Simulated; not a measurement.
# MoS2: levels of theory

The task, for MoS2: compare levels of theory; the runs are relaxing cell and atoms, single point and dielectric response.

Program: an electronic-structure code. Level of theory: DFT PBE+D3(BJ), scalar-relativistic, plane waves, PAW, and further levels as typed in the inputs. These are calculated values, not measurements.

**Experimental background.**

From “Highly Selective NH3 Sensor Based on MoS2/WS2 Heterojunction”, 2023, pmc:10305116, for a powder of MoS2: band gap 1.32 eV (optical).

“Pressure coefficients for direct optical transitions in MoS2, MoSe2, WS2, and WSe2 crystals and semiconductor to metal transitions”, 2016, pmc:4877596 quotes, for a bulk crystal of MoS2: lattice constant c 12.32 Å.

How close the calculation comes is told below.

## (1) The system as given

Symmetry: P6_3/mmc, No. 194, hexagonal system. The conventional cell has a = 3.169 Å, b = 3.169 Å, c = 12.324 Å, α = 90.00°, β = 90.00°, γ = 120.00°. Mo (site symmetry -6m2) is surrounded by 6 S at 2.41 Å. S (site symmetry 3m) has 3 Mo at 2.41 Å as nearest neighbours.

As a file:

```cif
data_structure
_symmetry_space_group_name_H-M 'P6_3/mmc'
_symmetry_Int_Tables_number 194
_cell_length_a 3.1690
_cell_length_b 3.1690
_cell_length_c 12.3240
_cell_angle_alpha 90.000
_cell_angle_beta 90.000
_cell_angle_gamma 120.000
_cell_volume 107.18
loop_
_atom_site_label
_atom_site_type_symbol
_atom_site_symmetry_multiplicity
_atom_site_Wyckoff_symbol
_atom_site_fract_x
_atom_site_fract_y
_atom_site_fract_z
_atom_site_occupancy
Mo1 Mo 2 c 0.33333 0.66667 0.25000 1
S1 S 4 f 0.33333 0.66667 0.62300 1
```

The structure rests on an entry of the Crystallography Open Database; cell or positions may have been set otherwise for this series.

## (2) Relaxing cell and atoms: MoS2, no spin

Input file input.yaml:

```yaml
crystal:
  lattice:
    - [3.169, 0.0, 0.0]
    - [-1.5845, 2.7444345046, 0.0]
    - [0.0, 0.0, 12.324]
  atoms:
    - { symbol: Mo, position: [0.3333333333, 0.6666666667, 0.25] }
    - { symbol: Mo, position: [0.6666666667, 0.3333333333, 0.75] }
    - { symbol: S, position: [0.3333333333, 0.6666666667, 0.623] }
    - { symbol: S, position: [0.6666666667, 0.3333333333, 0.123] }
    - { symbol: S, position: [0.3333333333, 0.6666666667, 0.877] }
    - { symbol: S, position: [0.6666666667, 0.3333333333, 0.377] }
scf:
  occupations: { method: fixed }
output:
  forces: true
  stress: true
  eigenvalues: true
  write_density: true
  write_potential: true
  elf: true
  volumetric_format: npy
kpoints:
  mp_grid: { grid: [12, 12, 3] }
relax:
  f_tol: 0.003
  max_steps: 80
  cell: { stress_tol: 0.03 }
hamiltonian:
  dispersion: d3bj
```

Launch:

```console
dft run input.yaml --threads 16 --pin off --max-ram 30720MiB --backend cpu --events-out ev --progress --plain --runs-dir out
```

Standard output:

```text
Warning: RAYON_NUM_THREADS=16 ignored (pool sized by the plan → 16); use --threads N
Engine: dft, x86_64-unknown-linux-gnu
Pseudopotentials: kind: paw
Pseudopotential: Mo, paw, valence charge 14, recommended cutoff 420 eV (normal), Mo.paw
Pseudopotential: S, paw, valence charge 6, recommended cutoff 420 eV (normal), S.paw
Functional definition: PBE
  parameter kappa = 0.804
  parameter beta = 0.06672455060314922
  exchange = pbe_x(kappa = kappa, mu = beta*pi^2/3)
  correlation = pbe_c(beta = beta)
Crystal: 6 atoms, lattice volume = 107.183 Å³
Basis set: ecut = 420 eV, 2081 PW (Γ), exchange–correlation on 48×48×180 points (8 copies of the dense FFT grid, shifted against one another)
Bands: 32, of which v1, the nominal top of the filled ones, is band 26 counted from 1 (25 counted from 0)
Symmetry: 24 space group operations
Space group: P63/mmc (ITA 194), of the structure as read, at distance tolerance 4.8e-5 Å
k-points: 38 of 432
Non-local potential: Mo, projectors of the file, l = 0: 3, l = 1: 2, l = 2: 2, l = 3: 1
Non-local potential: S, projectors of the file, l = 0: 2, l = 1: 2, l = 2: 2
PAW form: soft (Blöchl's): semilocal exchange-correlation on the pseudo side does not see the compensation charge
PAW one-centre angular grid: Mo, 590 points (default); XC on 64 Gauss nodes
PAW one-centre angular grid: S, 110 points (default); XC on 64 Gauss nodes
Initial density: superposition of atomic densities (neutral atoms: chi_scale 0, normalization atom), corrected by the library's trained network
Initial wavefunctions: pseudopotential atomic-orbital guess
Functional: x = pbe(κ = 0.804, μ = 0.2195149727645171), c = pbe(β = 0.06672455060314922)
SCF iter   1: F=—  HF=-13528.068362 eV  |F-HF|=—  |Δ(HF+E_count)|=         —  Δρ=5.47e-3  dr2=7.49e-3  ethr=1.77e-3  ⟨swp⟩=5.0  Hψ=4414  notcnv=0  defer=122
preconditioner: auto → Resta (q_TF=auto, 2.418 Å⁻¹)  ε∞=8.7  [insulator: Δε(μ)=0.887 eV  Ē_g=7.756 eV  n_scr=26 (ndim 8)  ℏωp=21.5 eV  f_vac=0.016  ε∞_Penn≈8.7]
SCF iter   2: F=—  HF=-13528.077555 eV  |F-HF|=—  |Δ(HF+E_count)|=   9.19e-3  Δρ=3.14e-3  dr2=2.38e-3  ethr=1.44e-5  ⟨swp⟩=2.0  Hψ=2280  notcnv=0  defer=152
SCF iter   3: F=—  HF=-13528.082305 eV  |F-HF|=—  |Δ(HF+E_count)|=   4.75e-3  Δρ=4.67e-4  dr2=5.65e-4  ethr=4.57e-6  ⟨swp⟩=2.0  Hψ=1834  notcnv=0  defer=152
SCF iter   4: F=—  HF=-13528.082250 eV  |F-HF|=—  |Δ(HF+E_count)|=   5.49e-5  Δρ=1.16e-4  dr2=9.41e-6  ethr=1.09e-6  ⟨swp⟩=2.0  Hψ=1566  notcnv=0  defer=71
SCF iter   5: F=—  HF=-13528.082389 eV  |F-HF|=—  |Δ(HF+E_count)|=   1.39e-4  Δρ=5.03e-5  dr2=2.35e-6  ethr=1.81e-8  ⟨swp⟩=2.1  Hψ=1678  notcnv=0  defer=55
SCF iter   6: F=-13528.082391 eV  HF=-13528.082391 eV  |F-HF|=2.72e-8  |Δ(HF+E_count)|=   1.99e-6  Δρ=8.31e-6  dr2=8.31e-8  ethr=1.92e-10  ⟨swp⟩=12.9  Hψ=10294  notcnv=0
SCF 1 converged in 6 iterations: F = -13528.082391 eV  dr2 = 8.31e-8
relax step   1: F+E_penalty+E_count = -13528.08239143 eV  Δ(F+E_penalty+E_count) = +0.000e0 eV  max|allowed force component| = 6.193e-2 eV/Å  Δτ_max = 0.0000 Å  P = -1.909 GPa  Ω = 107.183 Å³  (6 SCF iters, dr2 threshold 1.00e-7 eV, accepted)
Crystal: 6 atoms, lattice volume = 100.725 Å³
Basis set: ecut = 420 eV, 1971 PW (Γ), exchange–correlation on 48×48×180 points (8 copies of the dense FFT grid, shifted against one another)
Initial density: handed on by an earlier stage of this run
Initial wavefunctions: those handed on with the density
iter 1 solved again at ethr=9.84e-5 eV; its pass at ethr=3.10e-3 eV (dr2=5.12e-2 eV) is discarded
SCF iter   1: F=—  HF=-13528.083465 eV  |F-HF|=—  |Δ(HF+E_count)|=         —  Δρ=5.83e-3  dr2=5.11e-2  ethr=9.84e-5  ⟨swp⟩=1.2  Hψ=6202  notcnv=0  defer=128
preconditioner: auto → Resta (q_TF=auto, 2.444 Å⁻¹)  ε∞=8.9  [insulator: Δε(μ)=0.684 eV  Ē_g=7.898 eV  n_scr=26 (ndim 8)  ℏωp=22.2 eV  f_vac=0.002  ε∞_Penn≈8.9]
SCF iter   2: F=—  HF=-13528.074297 eV  |F-HF|=—  |Δ(HF+E_count)|=   9.17e-3  Δρ=3.25e-3  dr2=1.47e-2  ethr=9.83e-5  ⟨swp⟩=1.8  Hψ=1537  notcnv=0  defer=123
SCF iter   3: F=—  HF=-13528.071319 eV  |F-HF|=—  |Δ(HF+E_count)|=   2.98e-3  Δρ=8.59e-4  dr2=2.09e-3  ethr=2.82e-5  ⟨swp⟩=2.2  Hψ=1830  notcnv=0  defer=152
SCF iter   4: F=—  HF=-13528.071211 eV  |F-HF|=—  |Δ(HF+E_count)|=   1.09e-4  Δρ=4.73e-4  dr2=3.34e-4  ethr=4.02e-6  ⟨swp⟩=2.0  Hψ=1658  notcnv=0  defer=152
SCF iter   5: F=—  HF=-13528.071235 eV  |F-HF|=—  |Δ(HF+E_count)|=   2.46e-5  Δρ=1.01e-4  dr2=1.70e-5  ethr=6.42e-7  ⟨swp⟩=2.0  Hψ=1723  notcnv=0  defer=93
SCF iter   6: F=—  HF=-13528.071254 eV  |F-HF|=—  |Δ(HF+E_count)|=   1.90e-5  Δρ=2.21e-5  dr2=6.79e-7  ethr=3.27e-8  ⟨swp⟩=2.0  Hψ=1819  notcnv=0  defer=104
SCF iter   7: F=-13528.071256 eV  HF=-13528.071256 eV  |F-HF|=2.71e-8  |Δ(HF+E_count)|=   1.57e-6  Δρ=3.64e-6  dr2=1.87e-8  ethr=1.15e-9  ⟨swp⟩=16.3  Hψ=10560  notcnv=0
the search or the solves at the SCF's close seem to have found levels that the self-consistency loop had missed (the run counts 1). By its estimate they hold under 1e-12 electrons; where the run keeps them, the occupations were computed again with them
SCF 2 converged in 7 iterations: F = -13528.071256 eV  dr2 = 1.87e-8
relax step   2: F+E_penalty+E_count = -13528.07125565 eV  Δ(F+E_penalty+E_count) = +1.114e-2 eV  max|allowed force component| = 2.117e-1 eV/Å  Δτ_max = 0.0671 Å  P = +1.356 GPa  Ω = 100.725 Å³  energy of the carried Pulay correction = +7.552e-4 eV  (7 SCF iters, dr2 threshold 6.00e-7 eV, rejected (line search))
Crystal: 6 atoms, lattice volume = 104.419 Å³
Basis set: ecut = 420 eV, 2009 PW (Γ), exchange–correlation on 48×48×180 points (8 copies of the dense FFT grid, shifted against one another)
iter 1 solved again at ethr=3.99e-5 eV; its pass at ethr=3.10e-3 eV (dr2=2.07e-2 eV) is discarded
SCF iter   1: F=—  HF=-13528.102054 eV  |F-HF|=—  |Δ(HF+E_count)|=         —  Δρ=3.51e-3  dr2=2.00e-2  ethr=3.99e-5  ⟨swp⟩=2.1  Hψ=5191  notcnv=0  defer=154
preconditioner: auto → Resta (q_TF=auto, 2.429 Å⁻¹)  ε∞=8.8  [insulator: Δε(μ)=0.829 eV  Ē_g=7.817 eV  n_scr=26 (ndim 8)  ℏωp=21.8 eV  f_vac=0.013  ε∞_Penn≈8.8]
SCF iter   2: F=—  HF=-13528.098516 eV  |F-HF|=—  |Δ(HF+E_count)|=   3.54e-3  Δρ=1.94e-3  dr2=5.82e-3  ethr=3.84e-5  ⟨swp⟩=1.9  Hψ=1600  notcnv=0  defer=116
SCF iter   3: F=—  HF=-13528.097416 eV  |F-HF|=—  |Δ(HF+E_count)|=   1.10e-3  Δρ=5.29e-4  dr2=8.38e-4  ethr=1.12e-5  ⟨swp⟩=2.1  Hψ=1825  notcnv=0  defer=152
SCF iter   4: F=—  HF=-13528.097391 eV  |F-HF|=—  |Δ(HF+E_count)|=   2.46e-5  Δρ=3.04e-4  dr2=1.48e-4  ethr=1.61e-6  ⟨swp⟩=2.0  Hψ=1597  notcnv=0  defer=132
SCF iter   5: F=—  HF=-13528.097423 eV  |F-HF|=—  |Δ(HF+E_count)|=   3.16e-5  Δρ=6.42e-5  dr2=7.45e-6  ethr=2.85e-7  ⟨swp⟩=2.0  Hψ=1676  notcnv=0  defer=75
SCF iter   6: F=—  HF=-13528.097521 eV  |F-HF|=—  |Δ(HF+E_count)|=   9.83e-5  Δρ=1.51e-5  dr2=3.40e-7  ethr=1.43e-8  ⟨swp⟩=2.0  Hψ=1824  notcnv=0  defer=57
SCF iter   7: F=—  HF=-13528.097522 eV  |F-HF|=—  |Δ(HF+E_count)|=   2.32e-7  Δρ=2.91e-6  dr2=1.24e-8  ethr=6.54e-10  ⟨swp⟩=2.0  Hψ=1843  notcnv=0  defer=56
SCF iter   8: F=—  HF=-13528.097522 eV  |F-HF|=—  |Δ(HF+E_count)|=   3.35e-8  Δρ=7.11e-7  dr2=8.35e-10  ethr=2.38e-11  ⟨swp⟩=2.1  Hψ=1820  notcnv=0  defer=56
SCF iter   9: F=—  HF=-13528.097522 eV  |F-HF|=—  |Δ(HF+E_count)|=  6.71e-10  Δρ=1.53e-7  dr2=3.84e-11  ethr=1.61e-12  ⟨swp⟩=2.1  Hψ=1793  notcnv=0  defer=56
SCF iter  10: F=-13528.097522 eV  HF=-13528.097522 eV  |F-HF|=3.64e-12  |Δ(HF+E_count)|=  2.55e-11  Δρ=3.29e-8  dr2=1.43e-12  ethr=1.00e-12  ⟨swp⟩=12.6  Hψ=7246  notcnv=0
SCF 3 converged in 10 iterations: F = -13528.097522 eV  dr2 = 1.43e-12
relax step   3: F+E_penalty+E_count = -13528.09752170 eV  Δ(F+E_penalty+E_count) = -1.513e-2 eV  max|allowed force component| = 5.426e-2 eV/Å  Δτ_max = 0.0263 Å  P = -0.459 GPa  Ω = 104.419 Å³  energy of the carried Pulay correction = +3.175e-4 eV  (10 SCF iters, accepted)
[... 9 lines left out ...]
relax step   4: F+E_penalty+E_count = -13528.09837552 eV  Δ(F+E_penalty+E_count) = -8.538e-4 eV  max|allowed force component| = 2.116e-2 eV/Å  Δτ_max = 0.0067 Å  P = -0.051 GPa  Ω = 103.749 Å³  energy of the carried Pulay correction = +3.959e-4 eV  (5 SCF iters, dr2 threshold 6.00e-7 eV, accepted)
[... 9 lines left out ...]
relax step   5: F+E_penalty+E_count = -13528.09842279 eV  Δ(F+E_penalty+E_count) = -4.727e-5 eV  max|allowed force component| = 2.547e-3 eV/Å  Δτ_max = 0.0021 Å  P = +0.019 GPa  Ω = 103.836 Å³  energy of the carried Pulay correction = +3.856e-4 eV  (5 SCF iters, dr2 threshold 5.90e-8 eV, accepted)
Basis set: ecut = 420 eV, 2009 PW (Γ), exchange–correlation on 48×48×162 points (8 copies of the dense FFT grid, shifted against one another)
Initial wavefunctions: pseudopotential atomic-orbital guess (no wavefunctions were taken with the density)
iter 1 solved again at ethr=1.41e-7 eV; its pass at ethr=3.10e-3 eV (dr2=7.34e-5 eV) is discarded
SCF iter   1: F=—  HF=-13528.098013 eV  |F-HF|=—  |Δ(HF+E_count)|=         —  Δρ=4.56e-5  dr2=3.16e-7  ethr=1.41e-7  ⟨swp⟩=3.4  Hψ=7904  notcnv=0  defer=152
preconditioner: auto → Resta (q_TF=auto, 2.431 Å⁻¹)  ε∞=8.8  [insulator: Δε(μ)=0.784 eV  Ē_g=7.840 eV  n_scr=26 (ndim 8)  ℏωp=21.9 eV  f_vac=0.009  ε∞_Penn≈8.8]
SCF iter   2: F=—  HF=-13528.098026 eV  |F-HF|=—  |Δ(HF+E_count)|=   1.31e-5  Δρ=2.37e-5  dr2=8.08e-8  ethr=6.08e-10  ⟨swp⟩=2.2  Hψ=2089  notcnv=0  defer=114
SCF iter   3: F=—  HF=-13528.098026 eV  |F-HF|=—  |Δ(HF+E_count)|=   6.94e-8  Δρ=1.72e-6  dr2=4.46e-9  ethr=1.55e-10  ⟨swp⟩=2.3  Hψ=2147  notcnv=0  defer=114
SCF iter   4: F=—  HF=-13528.098026 eV  |F-HF|=—  |Δ(HF+E_count)|=  1.53e-10  Δρ=8.21e-7  dr2=9.08e-10  ethr=8.57e-12  ⟨swp⟩=2.0  Hψ=1599  notcnv=0  defer=114
SCF iter   5: F=—  HF=-13528.098026 eV  |F-HF|=—  |Δ(HF+E_count)|=  1.29e-10  Δρ=2.69e-7  dr2=1.43e-10  ethr=1.75e-12  ⟨swp⟩=2.0  Hψ=1705  notcnv=0  defer=114
SCF iter   6: F=—  HF=-13528.098026 eV  |F-HF|=—  |Δ(HF+E_count)|=  8.19e-11  Δρ=1.36e-7  dr2=3.63e-11  ethr=1.00e-12  ⟨swp⟩=1.2  Hψ=1185  notcnv=0  defer=114
SCF iter   7: F=-13528.098026 eV  HF=-13528.098026 eV  |F-HF|=0.00e0  |Δ(HF+E_count)|=  2.18e-11  Δρ=3.62e-8  dr2=2.81e-12  ethr=1.00e-12  ⟨swp⟩=11.3  Hψ=6909  notcnv=0
SCF 6 converged in 7 iterations: F = -13528.098026 eV  dr2 = 2.81e-12
relax step   6: F+E_penalty+E_count = -13528.09802567 eV  Δ(F+E_penalty+E_count) = +3.971e-4 eV  max|allowed force component| = 2.590e-3 eV/Å  Δτ_max = 0.0000 Å  P = +0.020 GPa  Ω = 103.836 Å³  stress off target by 2.03e-2 GPa  SCF on the basis re-selected at this cell (its energy is not comparable with the rows above)  (7 SCF iters)
basis re-selected at this cell: Δ(F+E_penalty+E_count) = +3.971e-4 eV, ΔP = +0.001 GPa vs the last step (what re-selecting the basis moved, of the pressure what is left beyond the Pulay correction that the steps carried, after the strain that the cell walked since its last selection, with what the two solves' SCF thresholds leave and, on support functions, any second-order correction that the steps lacked; it is no measure of the basis error at this ecutwfc). The dense FFT grid was sized anew with the basis: this SCF ran on 24×24×81 points, the steps before it on 24×24×90, so part of this shift can come from that change (see relax.cell in the input reference). This SCF's stress stands 2.03e-2 GPa from its target on what of the cell is left free (relax.cell.stress_tol is 3.00e-2 GPa) and its largest allowed force component is 2.59e-3 eV/Å (relax.f_tol is 3.00e-3 eV/Å): within both
SCF converged after 7 iterations
Free energy (F): -13528.098026 eV
Harris-Foulkes:  -13528.098026 eV  (|F-HF|=0.00e0)
Internal energy: -13528.098026 eV  (E = F + TS)
E sigma→0 (E₀):  -13528.098026 eV
Fermi energy:    11.472131 eV
--- Per-component energies (eV) ---
  E_band       = -286.692001
  E_kinetic    = 1314.489449
  E_local      = -3761.122052  (includes V_loc(G=0)·N_el)
  E_nonlocal   = 398.553219
  E_hartree    = 1439.857552
  E_xc         = -758.069583
  E_vxc        = -811.480562  (∫ρ·V_xc dr)
  E_paw        = -8803.191498  (= ΣΔE_a)
  E_vpaw       = -306.847339  (= ΣTr[D̂ρ^β])
  E_aug_tail   = 0.000084  (compensation charges beyond the density's cutoff)
  E_ewald      = -3355.989244
  E_disp       = -2.625952  (pairwise vdW)
  E_smearing   = -0.000000  (= −TS)
  E_closure    = -0.000000  (closes the sum)
  Σ components = -13528.098026   (vs F -13528.098026, Δ=0.00e0)
--- Forces (eV/Å), atoms counted from 1 ---
  atom   1  Mo    -0.00000000     0.00000000    -0.00000000
  atom   2  Mo     0.00000000    -0.00000000     0.00000000
  atom   3  S      0.00000000    -0.00000000    -0.00258984
  atom   4  S     -0.00000000     0.00000000    -0.00258984
  atom   5  S     -0.00000000    -0.00000000     0.00258984
  atom   6  S     -0.00000000     0.00000000     0.00258984
  max |Σ_I F_I| component: 2.20e-17 eV/Å
--- Stress (GPa, compression-positive) ---
        0.020273       0.000000       0.000000
        0.000000       0.020273       0.000000
        0.000000       0.000000       0.019076
  P = ⅓ Tr σ = 0.0199 GPa (0.199 kbar)
--- Band table (eV; the first three rows and the last of 38) ---
  k-point 0: bands = ["-50.0809", "-50.0809", "-24.2422", "-24.2421", "-23.9978", "-23.9978", "-23.9978", "-23.9978", "-3.6633", "-3.3195", "-2.4630", "-1.9048", "4.3912", "5.5979", "7.7625", "8.1407", "8.1407", "8.1578", "8.1578", "9.2479", "9.2479", "9.3088", "9.3088", "10.1867", "10.3643", "11.4721", "13.5527", "13.5527", "13.5881", "13.5881", "13.6936", "13.6936"]
  k-point 1: bands = ["-50.0809", "-50.0809", "-24.2422", "-24.2421", "-23.9978", "-23.9978", "-23.9978", "-23.9978", "-3.5983", "-3.4344", "-2.2975", "-2.0267", "4.6265", "5.1983", "8.1448", "8.1448", "8.1534", "8.1534", "8.3055", "9.2631", "9.2631", "9.2935", "9.2935", "9.3117", "10.9784", "11.3577", "13.5529", "13.5529", "13.5650", "13.5650", "13.7628", "13.7628"]
  k-point 2: bands = ["-50.0781", "-50.0781", "-24.2366", "-24.2365", "-24.0264", "-24.0264", "-24.0043", "-24.0043", "-3.5552", "-3.2133", "-2.4099", "-1.8679", "4.5146", "5.7179", "7.5652", "7.8981", "7.9261", "8.2485", "8.2727", "8.8652", "9.0744", "9.1415", "9.3755", "10.2029", "10.4783", "11.2448", "13.4428", "13.4828", "13.5458", "13.5601", "13.6355", "13.7140"]
  k-point 37: bands = ["-50.0324", "-50.0324", "-24.3094", "-24.3094", "-24.2624", "-24.2624", "-24.1469", "-24.1469", "-1.2287", "-1.2287", "-1.2041", "-1.2041", "5.1469", "5.2484", "5.9729", "5.9729", "6.4979", "6.6613", "6.9451", "6.9451", "7.8807", "7.8807", "8.5815", "8.5815", "10.6672", "10.7660", "12.5303", "12.5303", "13.4106", "13.9910", "14.3271", "14.3271"]
--- Relaxed structure (5 steps of the walk, 4 accepted, 1 SCFs on fresh bases) ---
  F+E_penalty+E_count = -13528.09802567 eV   max|allowed force component| = 2.590e-3 eV/Å   (the final SCF, on the basis selected at the relaxed cell)
  cell:  # Å, volume = 103.8362 Å³
    - [3.149158830316348, -2.741021934102599e-33, 2.569708063221187e-34]
    - [-1.574579415158174, 2.727251547606046, 3.1660108945079197e-34]
    - [9.993399233542714e-34, 1.998679846708543e-33, 12.09007672658288]
  atoms:
    - { symbol: Mo, position: [0.33333333333333337, 0.6666666666666667, 0.25000000000000006] }
    - { symbol: Mo, position: [0.6666666666666665, 0.33333333333333337, 0.7500000000000002] }
    - { symbol: S, position: [0.33333333333333337, 0.6666666666666667, 0.6204925453469654] }
    - { symbol: S, position: [0.6666666666666665, 0.33333333333333337, 0.12049254534696532] }
    - { symbol: S, position: [0.33333333333333337, 0.6666666666666667, 0.8795074546530349] }
    - { symbol: S, position: [0.6666666666666665, 0.33333333333333337, 0.37950745465303487] }
```

Wall time 2.9 s (16 threads of AMD EPYC 9R45 (Zen 5), shared host); peak memory 0.86 GiB.

The steps of the relaxation:

```csv
step,E - E(step 1) (eV/cell),largest force component (eV/Å),pressure (GPa),volume (Å³)
1,0.0000,0.0619,-1.91,107.18
2,0.0111,0.2117,1.36,100.73
3,-0.0151,0.0543,-0.46,104.42
4,-0.0160,0.0212,-0.05,103.75
5,-0.0160,0.0025,0.02,103.84
6,-0.0156,0.0026,0.02,103.84
```

Step 1 is the start. Step 6 repeats the geometry before it on a plane-wave basis chosen anew for that cell, so its energy need not be comparable with the rows above. Step 2 was tried and not accepted.

|  | before | after | change |
| --- | --- | --- | --- |
| a (Å) | 3.169 | 3.149 | -0.6 % |
| b (Å) | 3.169 | 3.149 | -0.6 % |
| c (Å) | 12.324 | 12.090 | -1.9 % |
| volume (Å³/atom) | 17.86 | 17.31 | -3.1 % |
| shortest distance (Å) | 2.408 | 2.399 | -0.3 % |
| space group (0.01 Å) | P6_3/mmc | P6_3/mmc | same |

Forces and stress were held to the start's 24 operations: a distortion of lower symmetry was not tested.

Density in a lattice plane of the grid's cell (edges 3.15 and 12.09 Å, at 0.333 of the third edge), which holds Mo and S.

Ten even steps from ' ' (0.04 e/Å³) to '@' (6.46 e/Å³):
```
            
            
            
      ::++::
      ##@@##
      ::++::
            
            
            
            
        ..  
      ..  ..
      ......
            
  ..        
            
      ......
      ..  ..
        ..  
            
```
Columns run along the first of these edges and rows up along the second, over one cell in 6 and 20 even steps from the bottom left corner. Atoms in the plane (fractional): Mo at (0.67, 0.75), S at (0.67, 0.12), S at (0.67, 0.38).

ELF in the same plane.

Values, 12 rows by 6 columns:
```
0.66 0.78 0.64 0.22 0.07 0.21
0.56 0.69 0.54 0.23 0.28 0.23
0.22 0.27 0.25 0.75 0.36 0.73
0.55 0.69 0.54 0.23 0.30 0.23
0.66 0.77 0.64 0.22 0.07 0.21
0.05 0.07 0.05 0.20 0.40 0.20
0.66 0.10 0.64 0.86 0.72 0.86
0.55 0.15 0.54 0.80 0.57 0.79
0.22 0.42 0.25 0.18 0.19 0.18
0.56 0.15 0.55 0.80 0.58 0.79
0.66 0.10 0.64 0.87 0.77 0.86
0.04 0.05 0.04 0.16 0.38 0.17
```
Columns run along the first of these edges and rows up along the second, over one cell in 6 and 12 even steps from the bottom left corner. Atoms in the plane (fractional): Mo at (0.67, 0.75), S at (0.67, 0.12), S at (0.67, 0.38).

Both are smooth fields of the valence electrons: close to the nuclei they are not physical.

Outside the cores ELF peaks at 0.95 beside S, off the lines to its neighbours, 0.9 Å from S; 0.86 on the S–Mo line, 0.8 Å from S; 0.46 between the atoms, 1.8 Å from Mo.

(Part 1 of 4 ends here.)
